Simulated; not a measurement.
# LaTiO3 (Pnma): local probes and further properties, part 2 of 2

Aim: for LaTiO3 (Pnma) in the cell below, make these runs: field gradients and densities at the nuclei; the cell as listed in the source, atoms relaxed.

DFT PBE+U (U_eff = 3 eV on Ti 3d), scalar-relativistic, plane waves, PAW. Earlier steps stand in the parts before.

### Step 3. The cell as listed in the source

The input, input.yaml:

```yaml
crystal:
  lattice:
    - [5.6156, 0.0, 0.0]
    - [0.0, 7.9145, 0.0]
    - [0.0, 0.0, 5.6336]
  atoms:
    - { symbol: La, position: [0.9427115673, 0.2499999849, 0.0114319083] }
    - { symbol: La, position: [0.0572884327, 0.7500000151, 0.9885680917] }
    - { symbol: La, position: [0.5572884327, 0.7499999849, 0.5114319083] }
    - { symbol: La, position: [0.4427115673, 0.2500000151, 0.4885680917] }
    - { symbol: Ti, position: [0.0, 0.0, 0.5], spin: 0.72 }
    - { symbol: Ti, position: [0.0, 0.5, 0.5], spin: -0.72 }
    - { symbol: Ti, position: [0.5, 0.0, 0.0], spin: -0.72 }
    - { symbol: Ti, position: [0.5, 0.5, 0.0], spin: 0.72 }
    - { symbol: O, position: [0.6988218169, 0.0464160335, 0.2936230936] }
    - { symbol: O, position: [0.3011781388, 0.5464160405, 0.7063768615] }
    - { symbol: O, position: [0.8011781388, 0.9535839595, 0.7936231385] }
    - { symbol: O, position: [0.1988218169, 0.4535839665, 0.2063769064] }
    - { symbol: O, position: [0.3011781831, 0.9535839665, 0.7063769064] }
    - { symbol: O, position: [0.6988218612, 0.4535839595, 0.2936231385] }
    - { symbol: O, position: [0.1988218612, 0.0464160405, 0.2063768615] }
    - { symbol: O, position: [0.8011781831, 0.5464160335, 0.7936230936] }
    - { symbol: O, position: [0.515638758, 0.2500000405, 0.9075632473] }
    - { symbol: O, position: [0.484361242, 0.7499999595, 0.0924367527] }
    - { symbol: O, position: [0.984361242, 0.7500000405, 0.4075632473] }
    - { symbol: O, position: [0.015638758, 0.2499999595, 0.5924367527] }
basis:
  ecutwfc: 420
  ecutrho_ratio: 4
kpoints:
  mp_grid: { grid: [4, 2, 4] }
hamiltonian:
  xc: pbe
  hubbard:
    sites:
      - { species: Ti, l: d, u_eff: 3.0, starting_ns: start.occupation_matrices }
    ns_hold: { iters: 6 }
scf:
  occupations: { method: gaussian, width: 0.05 }
  lower_state_search: "off"
output:
  forces: true
  stress: true
  eigenvalues: true
  populations: true
  efg:
    contact_densities: true
    quadrupole_moments_barn: { Ti: 0.247, La: 0.206, O: -0.02558 }
magnetization:
  spin_polarized: true
relax:
  f_tol: 0.01
  max_steps: 40
```

The open shells start from the occupation matrices of the run at the neighbouring geometry (file start.occupation_matrices).

Started as:

```console
dft run input.yaml --threads 8 --pin off --max-ram 22528MiB --backend cpu --events-out ev --progress --plain --runs-dir out
```

The program printed:

```text
Warning: crystal.symmetry: narrowed to the stabiliser of the occupation matrices — unitary ops 4 → 4, anti-unitary 4 → 0; lowered by the specified shells (site 4, l: d), (site 5, l: d), (site 6, l: d), (site 7, l: d); largest admitted image defect 3.3e-16, smallest excluded 3.5e-6 — at a rounding scale rather than a splitting's, so precision (not physics) most likely lowered the group: (i) a fixed point transcribed at too few decimals — re-emit the block at full precision (to 7 decimals or more, rounded to nearest) from a symmetrised source (a converged report's `n_mat` / `n_mat_spinor`) (of a frozen-density pass: in the run whose state it reads); (ii) an ideal-frame block (an integer orbital projector, an idealised texture) on a cell whose axes stand turned off the Cartesian frame, by the skew part of `crystal.lattice` components quoted to fewer than ~8 significant digits (a pasted vc-relax cell, a converted CIF) or by a rigid turn of the whole cell — no re-emission of the block helps: idealise the lattice (type its vectors, and each `position_ang` with them, on the ideal axes at full precision, or, with the positions in fractional coordinates, give it by lengths and angles where the standard orientation, in which the cell is then laid, is the block's frame; more digits alone cure only the first) (of a frozen-density pass: in the run whose state it reads); (iii) or the lowering is deliberate and this small, and then it is physics — the group the occupation matrices admit
[... 1 line left out ...]
Warning: RAYON_NUM_THREADS=8 ignored (pool sized by the plan → 8); use --threads N
La: projections on atomic orbitals take those of the free atom [Kr 4d10] 4f0 5s2 5p6 5d1 6s2, of charge +0.00 (hamiltonian.pseudopotentials.projection_atoms); the dataset's partial waves leave at most 1.9e-5 of an orbital's norm unspanned inside its sphere
Ti: projections on atomic orbitals take those of the free atom [Ne] 3s2 3p6 3d2 4s2, of charge +0.00 (hamiltonian.pseudopotentials.projection_atoms); the dataset's partial waves leave at most 4.1e-7 of an orbital's norm unspanned inside its sphere
O: projections on atomic orbitals take those of the free atom [He] 2s2 2p4, of charge +0.00 (hamiltonian.pseudopotentials.projection_atoms); the dataset's partial waves leave at most 1.9e-8 of an orbital's norm unspanned inside its sphere
hamiltonian.hubbard.sites[].starting_ns: atoms 4, 5, 6, 7 take their starting occupation matrices from start.occupation_matrices, whose run converged (SHA-256 )
La: output.efg is read without spin–orbit coupling, which moves field gradients at and beside such atoms by some per cent and up to a factor of two; PAW files take it under magnetization.noncollinear and magnetization.spin_orbit
Engine: dft, x86_64-unknown-linux-gnu
Pseudopotentials: kind: paw
Pseudopotential: La, paw, valence charge 11, recommended cutoff 420 eV (normal), La.paw
Pseudopotential: Ti, paw, valence charge 12, recommended cutoff 420 eV (normal), Ti.paw
Pseudopotential: O, paw, valence charge 6, recommended cutoff 420 eV (normal), O.paw
Functional definition: PBE
  parameter kappa = 0.804
  parameter beta = 0.06672455060314922
  exchange = pbe_x(kappa = kappa, mu = beta*pi^2/3)
  correlation = pbe_c(beta = beta)
Crystal: 20 atoms, lattice volume = 250.383 Å³
Basis set: ecut = 420 eV, 4887 PW (Γ), exchange–correlation on 80×108×80 points (8 copies of the dense FFT grid, shifted against one another)
Bands: 104, of which v1, the nominal top of the filled ones, is band 82 counted from 1 (81 counted from 0)
Symmetry: 4 space group operations
Space group: P21/c (ITA 14), of the structure as read, at distance tolerance 6.3e-5 Å
Magnetic group: BNS 62.447 (UNI 545), of the structure as read, at distance tolerance 6.3e-5 Å
k-points: 18 of 32
Non-local potential: La, projectors of the file, l = 0: 3, l = 1: 2, l = 2: 2, l = 3: 3
Non-local potential: Ti, projectors of the file, l = 0: 3, l = 1: 2, l = 2: 3, l = 3: 1
[... 127 lines left out ...]
  atom  13  O  V_zz =    +1.476130   η = 0.7979   by run symmetry: allowed   C_q = -0.9130 MHz
            electrostatic potential = -629.075197 V   contact ρ = 2156.837610 e/Å³   contact ρ_s (e/Å³): all electrons +0.006504, valence +0.011413
  atom  14  O  V_zz =    +1.476130   η = 0.7979   by run symmetry: allowed   C_q = -0.9130 MHz
            electrostatic potential = -629.075197 V   contact ρ = 2156.837610 e/Å³   contact ρ_s (e/Å³): all electrons -0.006504, valence -0.011413
  atom  15  O  V_zz =    +1.476130   η = 0.7979   by run symmetry: allowed   C_q = -0.9130 MHz
            electrostatic potential = -629.075197 V   contact ρ = 2156.837610 e/Å³   contact ρ_s (e/Å³): all electrons -0.006504, valence -0.011413
  atom  16  O  V_zz =    +1.476130   η = 0.7979   by run symmetry: allowed   C_q = -0.9130 MHz
            electrostatic potential = -629.075197 V   contact ρ = 2156.837610 e/Å³   contact ρ_s (e/Å³): all electrons +0.006504, valence +0.011413
  atom  17  O  V_zz =    +1.277038   η = 0.8420   by run symmetry: allowed   C_q = -0.7899 MHz
            electrostatic potential = -629.052468 V   contact ρ = 2156.893229 e/Å³   contact ρ_s (e/Å³): all electrons +0.000000, valence +0.000000
  atom  18  O  V_zz =    +1.277038   η = 0.8420   by run symmetry: allowed   C_q = -0.7899 MHz
            electrostatic potential = -629.052468 V   contact ρ = 2156.893229 e/Å³   contact ρ_s (e/Å³): all electrons +0.000000, valence +0.000000
  atom  19  O  V_zz =    +1.277038   η = 0.8420   by run symmetry: allowed   C_q = -0.7899 MHz
            electrostatic potential = -629.052468 V   contact ρ = 2156.893229 e/Å³   contact ρ_s (e/Å³): all electrons +0.000000, valence +0.000000
  atom  20  O  V_zz =    +1.277038   η = 0.8420   by run symmetry: allowed   C_q = -0.7899 MHz
            electrostatic potential = -629.052468 V   contact ρ = 2156.893229 e/Å³   contact ρ_s (e/Å³): all electrons +0.000000, valence +0.000000
--- Band table (eV; the first three rows and the last of 36) ---
[... 4 lines left out ...]
Occupation matrices written to <dir>
--- Relaxed structure (5 steps of the walk, 5 accepted, 0 SCFs on fresh bases) ---
  F+E_penalty+E_count = -41834.04297837 eV   max|allowed force component| = 5.831e-3 eV/Å
  atoms:
    - { symbol: La, position: [0.9453077235809021, 0.24999999976370407, 0.008866685961928774] }
    - { symbol: La, position: [0.05469227641909807, 0.750000000236296, 0.991133314038071] }
    - { symbol: La, position: [0.5546922764190981, 0.749999999763704, 0.5088666859619287] }
    - { symbol: La, position: [0.4453077235809019, 0.2500000002362959, 0.49113331403807126] }
    - { symbol: Ti, position: [-3.861393875936693e-20, -6.849258230216458e-22, 0.5] }
    - { symbol: Ti, position: [-3.861393875936691e-20, 0.5, 0.5] }
    - { symbol: Ti, position: [0.5000000000000001, -6.849258230216686e-22, 7.120754114946688e-20] }
    - { symbol: Ti, position: [0.5000000000000001, 0.5, 7.120754114946688e-20] }
    - { symbol: O, position: [0.70008508523209, 0.04557222985690879, 0.2937410670803827] }
    - { symbol: O, position: [0.29991491038927015, 0.5455722325220861, 0.7062589289061314] }
    - { symbol: O, position: [0.7999149103892703, 0.9544277674779139, 0.7937410710938686] }
    - { symbol: O, position: [0.20008508523208998, 0.4544277701430912, 0.20625893291961728] }
    - { symbol: O, position: [0.2999149147679101, 0.9544277701430911, 0.7062589329196173] }
    - { symbol: O, position: [0.7000850896107299, 0.454427767477914, 0.29374107109386866] }
    - { symbol: O, position: [0.2000850896107299, 0.04557223252208605, 0.20625892890613134] }
    - { symbol: O, position: [0.7999149147679102, 0.5455722298569089, 0.7937410670803828] }
    - { symbol: O, position: [0.5084797894958897, 0.25000000287939056, 0.9107629993592129] }
    - { symbol: O, position: [0.49152021050411043, 0.7499999971206094, 0.08923700064078716] }
    - { symbol: O, position: [0.9915202105041104, 0.7500000028793906, 0.4107629993592129] }
    - { symbol: O, position: [0.00847978949588972, 0.24999999712060952, 0.5892370006407871] }
--- Löwdin populations: 20 sites ---
  site symbol       q [e]    m [muB]
     0     La     10.1760    -0.0000
     1     La     10.1760    -0.0000
     2     La     10.1760    -0.0000
     3     La     10.1760    -0.0000
     4     Ti     10.6756     0.8728
     5     Ti     10.6756    -0.8728
     6     Ti     10.6756    -0.8728
     7     Ti     10.6756     0.8728
     8      O      6.6792     0.0039
     9      O      6.6792    -0.0039
    10      O      6.6792    -0.0039
    11      O      6.6792     0.0039
    12      O      6.6792     0.0039
    13      O      6.6792    -0.0039
    14      O      6.6792    -0.0039
    15      O      6.6792     0.0039
    16      O      6.6652    -0.0000
    17      O      6.6652    -0.0000
    18      O      6.6652    -0.0000
    19      O      6.6652    -0.0000
  spilling = 0.003044 (of n_electrons = 164.000000)
```

Wall time 3.1 min (8 threads of AMD EPYC 7R43 (Zen 3), shared host); peak memory 2.2 GiB.

Step by step:

| step | energy from step 1 (meV/atom) | largest force component (eV/Å) |
| --- | --- | --- |
| 1 | 0.0 | 0.174 |
| 2 | -0.6 | 0.189 |
| 3 | -1.2 | 0.036 |
| 4 | -1.2 | 0.033 |
| 5 | -1.2 | 0.006 |

Step 1 is the start.

Read off: volume 12.519 Å³/atom, pressure 5.18 GPa, gap on the mesh 1.60 eV, moments in the atoms' spheres Ti 0.64, -0.64 μB.

| site | Vzz (10²¹ V/m²) | η | isotope | CQ (MHz) |
| --- | --- | --- | --- | --- |
| La1 | -11.087 | 0.55 | 139La | -55.22 |
| La2 | -11.087 | 0.55 | 139La | -55.22 |
| La3 | -11.087 | 0.55 | 139La | -55.22 |
| La4 | -11.087 | 0.55 | 139La | -55.22 |
| Ti5 | -6.958 | 0.60 | 49Ti | -41.55 |
| Ti6 | -6.958 | 0.60 | 49Ti | -41.55 |
| Ti7 | -6.958 | 0.60 | 49Ti | -41.55 |
| Ti8 | -6.958 | 0.60 | 49Ti | -41.55 |
| O9 | 1.476 | 0.80 | 17O | -0.91 |
| O10 | 1.476 | 0.80 | 17O | -0.91 |
| O11 | 1.476 | 0.80 | 17O | -0.91 |
| O12 | 1.476 | 0.80 | 17O | -0.91 |
| O13 | 1.476 | 0.80 | 17O | -0.91 |
| O14 | 1.476 | 0.80 | 17O | -0.91 |
| O15 | 1.476 | 0.80 | 17O | -0.91 |
| O16 | 1.476 | 0.80 | 17O | -0.91 |
| O17 | 1.277 | 0.84 | 17O | -0.79 |
| O18 | 1.277 | 0.84 | 17O | -0.79 |
| O19 | 1.277 | 0.84 | 17O | -0.79 |
| O20 | 1.277 | 0.84 | 17O | -0.79 |

### Step 4. Summary of results

This closing draws on all 2 parts.

| quantity | value |
| --- | --- |
| largest field gradient | -10.36 × 10²¹ V/m² at La1 |
| largest field gradient (listed cell) | -11.09 × 10²¹ V/m² at La1 |
| pressure at the listed cell | 5.2 GPa |

At the listed cell this level shows 5.2 GPa: it wants a larger volume, 12.94 against 12.52 Å³/atom. Open d and f shells can converge to several self-consistent states; these numbers belong to the ones reached here.
